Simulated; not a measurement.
# C2H9N3Si: single points with varied inputs, part 2 of 2

Gaussian basis; the settings change from run to run. The steps go on from the part before.

### 7 HSE06/STO-3G

Set apart from the defaults: the search for lower states set to off.

in.yaml reads:

```yaml
crystal:
  periodic: [false, false, false]
  atoms:
    - {symbol: C, position_ang: [-0.029902, -2.280371, 0.568276]}
    - {symbol: C, position_ang: [-0.317948, -1.038000, 0.949351]}
    - {symbol: Si, position_ang: [0.010378, 0.481976, -0.082431]}
    - {symbol: N, position_ang: [0.159507, -0.083154, -1.699150]}
    - {symbol: N, position_ang: [1.459583, 1.369369, 0.155139]}
    - {symbol: N, position_ang: [-1.218745, 1.583893, 0.398046]}
    - {symbol: H, position_ang: [0.414557, -2.484877, -0.402178]}
    - {symbol: H, position_ang: [-0.213639, -3.143203, 1.203649]}
    - {symbol: H, position_ang: [-0.748159, -0.904338, 1.942359]}
    - {symbol: H, position_ang: [0.479721, 0.550419, -2.413809]}
    - {symbol: H, position_ang: [-0.506036, -0.741625, -2.069266]}
    - {symbol: H, position_ang: [2.339877, 0.964332, -0.118355]}
    - {symbol: H, position_ang: [1.555026, 1.933266, 0.983548]}
    - {symbol: H, position_ang: [-1.269769, 2.500493, -0.017011]}
    - {symbol: H, position_ang: [-2.136252, 1.241019, 0.631333]}
basis:
  gaussian: {orbitals: STO-3G}
hamiltonian: {xc: {name: HSE06}}
scf: {lower_state_search: off}
output: {forces: true}
```

The run is started by

```sh
$ dft run in.yaml --threads 4 --pin off --events-out ev --progress --plain --max-ram 11315MiB
```

The log of the run, shortened:

```text
Functional definition: HSE06
  name "HSE06"
  cite "Heyd, Scuseria & Ernzerhof, J. Chem. Phys. 118, 8207 (2003) doi:10.1063/1.1564060"
  cite "Krukau, Vydrov, Izmaylov & Scuseria, J. Chem. Phys. 125, 224106 (2006) doi:10.1063/1.2404663"
  cite "Heyd & Scuseria, J. Chem. Phys. 120, 7274 (2004) doi:10.1063/1.1668634"
  cite "Ernzerhof & Perdew, J. Chem. Phys. 109, 3313 (1998) doi:10.1063/1.476928"
  cite "Perdew, Burke & Ernzerhof, Phys. Rev. Lett. 77, 3865 (1996) doi:10.1103/PhysRevLett.77.3865"
  parent pbe
[...]
  # The whole range is PBE's own exchange, as in plane waves. The composition of these papers is wPBEh.
[...]
566 factors; integrals over basis functions are off by at most 4.7e-5 eV
100 factors; integrals over basis functions are off by at most 1.9e-7 eV
[...]
Atom 7 at    -0.213639    -3.143203     1.203649 Å, force    -0.045139    -0.343818     0.151161 eV/Å
Atom 8 at    -0.748159    -0.904338     1.942359 Å, force    -0.123825     0.068988     0.235198 eV/Å
Atom 9 at     0.479721     0.550419    -2.413809 Å, force     0.320505     0.783826    -0.962984 eV/Å
Atom 10 at    -0.506036    -0.741625    -2.069266 Å, force    -0.866703    -0.792280    -0.546447 eV/Å
Atom 11 at     2.339877     0.964332    -0.118355 Å, force     1.153332    -0.519074    -0.257755 eV/Å
Atom 12 at     1.555026     1.933266     0.983548 Å, force     0.204114     0.659969     1.099279 eV/Å
Atom 13 at    -1.269769     2.500493    -0.017011 Å, force    -0.143938     1.135486    -0.546556 eV/Å
Atom 14 at    -2.136252     1.241019     0.631333 Å, force    -1.204386    -0.376299     0.239296 eV/Å
Dipole moment:    -0.152461     0.069116    -0.118092 e Å
Checks for a lower state left out: stability, starts, cluster_reference, orbital_swaps, neighbouring_geometries, increment
```

Run time: 1.1 s. Hardware: 4 threads of Intel Xeon Platinum 8488C, shared host.

Largest force 1.419 eV/Å, dipole 0.98 D.

### 8 B2PLYP/6-31G*

in.yaml, as its differences from that of step 7:

```diff
@@ -19,5 +19,4 @@
 basis:
-  gaussian: {orbitals: STO-3G}
-hamiltonian: {xc: {name: HSE06}}
-scf: {lower_state_search: off}
+  gaussian: {orbitals: "6-31G*"}
+hamiltonian: {xc: {name: B2PLYP}}
 output: {forces: true}
```

Launched as before.

The log of the run, shortened:

```text
Functional definition: B2PLYP
  name "B2PLYP"
  cite "Grimme, J. Chem. Phys. 124, 034108 (2006) doi:10.1063/1.2148954"
  cite "Becke, Phys. Rev. A 38, 3098 (1988) doi:10.1103/PhysRevA.38.3098"
  cite "Lee, Yang & Parr, Phys. Rev. B 37, 785 (1988) doi:10.1103/PhysRevB.37.785"
[...]
1147 factors; integrals over basis functions are off by at most 1.1e-3 eV
[...]
mean field -14551.10546581 eV, -534.7432627750 hartree, gradient 6.4e-6 eV, S^2 0.000000; 0 other end points of the search recorded, 0 dependent functions left out
10 core orbitals not correlated: weight in the atoms' cores, before any rotation towards them, 1.000 or more for the frozen orbitals, at most 0.000 for the correlated occupied ones
reference -14551.10562195 eV, -534.7432685130 hartree; 18, 18 occupied and 84, 84 virtual orbitals, 1147 factors
second order -27.46422787 eV of doubles, -0.00000000 eV of singles
[...]
Atom 5 at    -1.218745     1.583893     0.398046 Å, force    -0.116863     0.181883     0.213198 eV/Å
Atom 6 at     0.414557    -2.484877    -0.402178 Å, force    -0.005407    -0.036620     0.005462 eV/Å
Atom 7 at    -0.213639    -3.143203     1.203649 Å, force     0.015007    -0.060381    -0.014932 eV/Å
Atom 8 at    -0.748159    -0.904338     1.942359 Å, force    -0.015027     0.002330     0.035173 eV/Å
Atom 9 at     0.479721     0.550419    -2.413809 Å, force     0.058438     0.138778    -0.143167 eV/Å
Atom 10 at    -0.506036    -0.741625    -2.069266 Å, force    -0.139776    -0.136311    -0.068423 eV/Å
Atom 11 at     2.339877     0.964332    -0.118355 Å, force     0.173221    -0.087353    -0.055278 eV/Å
Atom 12 at     1.555026     1.933266     0.983548 Å, force     0.013362     0.101424     0.170042 eV/Å
Atom 13 at    -1.269769     2.500493    -0.017011 Å, force    -0.007111     0.185237    -0.096942 eV/Å
Atom 14 at    -2.136252     1.241019     0.631333 Å, force    -0.190639    -0.074340     0.040482 eV/Å
Dipole moment:    -0.128402     0.077588    -0.134297 e Å
```

Run time: 4.4 s. Hardware: 4 threads of Intel Xeon Platinum 8488C, shared host.

Largest force 0.599 eV/Å, dipole 0.97 D.

### 9 wB97X-V/pcseg-2

in.yaml, as its differences from that of step 8:

```diff
@@ -19,4 +19,3 @@
 basis:
-  gaussian: {orbitals: "6-31G*"}
-hamiltonian: {xc: {name: B2PLYP}}
-output: {forces: true}
+  gaussian: {orbitals: pcseg-2}
+hamiltonian: {xc: {name: wB97X-V}}
```

Same command.

The log of the run, shortened:

```text
Functional definition: wB97X-V
  name "wB97X-V"
  cite "Mardirossian & Head-Gordon, Phys. Chem. Chem. Phys. 16, 9904 (2014) doi:10.1039/C3CP54374A"
  cite "Becke, J. Chem. Phys. 107, 8554 (1997) doi:10.1063/1.475007"
  cite "Vydrov & Van Voorhis, J. Chem. Phys. 133, 244103 (2010) doi:10.1063/1.3521275"
[...]
      + integral(e_c_pw_opposite_spin*poly(b97_u_opposite, cos0, cos1)) + vv10(b, c)
1502 factors; their error is unknown
402 factors; integrals over basis functions are off by at most 1.3e-5 eV
[...]
mean field -14570.72827793 eV, -535.4643878196 hartree, gradient 3.1e-5 eV, S^2 0.000000; 0 other end points of the search recorded, 0 dependent functions left out
reference -14570.72827531 eV, -535.4643877232 hartree; 28, 28 occupied and 282, 282 virtual orbitals, 1502 factors
Total energy: -14570.72827531 eV, -535.4643877232 hartree
```

Wall time 7.5 s (4 threads of Intel Xeon Platinum 8488C, shared host); peak memory 0.9 GiB.

### 10 B97/cc-pVTZ-DK

Set apart from the defaults: multiplicity 3, coordinates scaled by 0.92.

in.yaml reads:

```yaml
crystal:
  periodic: [false, false, false]
  atoms:
    - {symbol: C, position_ang: [-0.027510, -2.097941, 0.522814]}
    - {symbol: C, position_ang: [-0.292512, -0.954960, 0.873403]}
    - {symbol: Si, position_ang: [0.009548, 0.443418, -0.075836]}
    - {symbol: N, position_ang: [0.146747, -0.076502, -1.563218]}
    - {symbol: N, position_ang: [1.342816, 1.259820, 0.142727]}
    - {symbol: N, position_ang: [-1.121245, 1.457182, 0.366202]}
    - {symbol: H, position_ang: [0.381392, -2.286087, -0.370004]}
    - {symbol: H, position_ang: [-0.196548, -2.891746, 1.107357]}
    - {symbol: H, position_ang: [-0.688306, -0.831991, 1.786970]}
    - {symbol: H, position_ang: [0.441343, 0.506385, -2.220705]}
    - {symbol: H, position_ang: [-0.465553, -0.682295, -1.903725]}
    - {symbol: H, position_ang: [2.152687, 0.887186, -0.108886]}
    - {symbol: H, position_ang: [1.430624, 1.778605, 0.904864]}
    - {symbol: H, position_ang: [-1.168187, 2.300454, -0.015650]}
    - {symbol: H, position_ang: [-1.965352, 1.141737, 0.580827]}
basis:
  gaussian: {orbitals: cc-pVTZ-DK}
magnetization: {spin_polarized: true, initial_magnetization: 2}
hamiltonian: {xc: {name: B97}}
output: {forces: true}
```

The command is unchanged.

The log of the run, shortened:

```text
Functional definition: B97
  name "B97"
  cite "Becke, J. Chem. Phys. 107, 8554 (1997) doi:10.1063/1.475007"
[...]
      + integral(e_c_pw_opposite_spin*poly(b97_u_opposite, cos0, cos1, cos2))
1689 factors; their error is unknown
[...]
mean field -14580.83936090 eV, -535.8359632652 hartree, gradient 3.0e-5 eV, S^2 2.006391; 5 other end points of the search recorded, 0 dependent functions left out
[...]
reference -14580.83939000 eV, -535.8359643346 hartree; 29, 27 occupied and 281, 283 virtual orbitals, 1689 factors
Total energy: -14580.83939000 eV, -535.8359643346 hartree
Relativity: scalar
Atom 0 at    -0.027510    -2.097941     0.522814 Å, force     3.398523   -14.229301    -3.996765 eV/Å
Atom 1 at    -0.292512    -0.954960     0.873403 Å, force    -3.210985    13.866300     4.054410 eV/Å
[...]
Atom 5 at    -1.121245     1.457182     0.366202 Å, force    -0.040031     1.553124     2.110100 eV/Å
Atom 6 at     0.381392    -2.286087    -0.370004 Å, force     1.931671    -1.069004    -3.160278 eV/Å
Atom 7 at    -0.196548    -2.891746     1.107357 Å, force    -0.966043    -3.299552     1.822907 eV/Å
Atom 8 at    -0.688306    -0.831991     1.786970 Å, force    -1.120308     0.856817     3.538026 eV/Å
Atom 9 at     0.441343     0.506385    -2.220705 Å, force     1.648421     2.887120    -3.597126 eV/Å
Atom 10 at    -0.465553    -0.682295    -1.903725 Å, force    -3.077140    -3.355072    -1.891808 eV/Å
Atom 11 at     2.152687     0.887186    -0.108886 Å, force     4.413937    -1.755263    -1.449172 eV/Å
Atom 12 at     1.430624     1.778605     0.904864 Å, force     0.552899     2.891712     3.971515 eV/Å
Atom 13 at    -1.168187     2.300454    -0.015650 Å, force    -0.310759     4.607437    -1.789878 eV/Å
Atom 14 at    -1.965352     1.141737     0.580827 Å, force    -4.371996    -1.578936     1.255555 eV/Å
Dipole moment:     0.017500     0.275695    -0.141024 e Å
```

Wall time 32 s (4 threads of Intel Xeon Platinum 8488C, shared host); peak memory 1.5 GiB.

Largest force 15.166 eV/Å, dipole 1.49 D, ⟨S²⟩ 2.006.

### 11 The runs in one table

```csv
level,charge,multiplicity,geometry,functions,energy (eV),time
PBE0-DH/6-31++G**,0,1,relaxed,172,-14558.580,20 s
r2SCANh/cc-pVTZ,0,1,relaxed,310,-14568.905,29 s
PBEsol/x2c-TZVPPall,0,1,relaxed,323,-14539.798,4 s
PBEsol/aug-pcseg-2,0,1,relaxed,487,-14520.590,7.5 s
wPBEh/x2c-TZVPPall,0,1,shaken,323,-14579.257,11 s
HSE06/STO-3G,0,1,relaxed,43,-14381.104,1.1 s
B2PLYP/6-31G*,0,1,relaxed,112,-14558.521,4.4 s
wB97X-V/pcseg-2,0,1,relaxed,310,-14570.728,7.5 s
B97/cc-pVTZ-DK,0,3,scaled,310,-14580.839,32 s
```

### 12 Summary of results

This closing draws on all 2 parts.

```
                                         quantity                 value
                                             runs                     9
                                         quickest   HSE06/STO-3G, 1.1 s
                                          slowest  B97/cc-pVTZ-DK, 32 s
spread of total energies, same state and geometry              189.6 eV
                  dipole, same state and geometry        0.75 to 0.98 D
```

B97/cc-pVTZ-DK took 30 times as long as HSE06/STO-3G. The jobs differ in tasks and options as well as level. The totals spread over 190 eV; they can't be compared across methods or bases. Some of these runs are scalar-relativistic and others not, which shifts the totals of all-electron atoms past neon by several eV an atom and more; core potentials, where a basis has them, take the core out of the total altogether. At the PBE0-D4/def2-TZVP geometry and in the same state, the sound runs without point charges leave forces up to 1.42 eV/Å (HSE06/STO-3G), against 12.4 eV/Å where the atoms were moved. At that geometry and state the dipole changes by 30 % between the lowest and highest value.
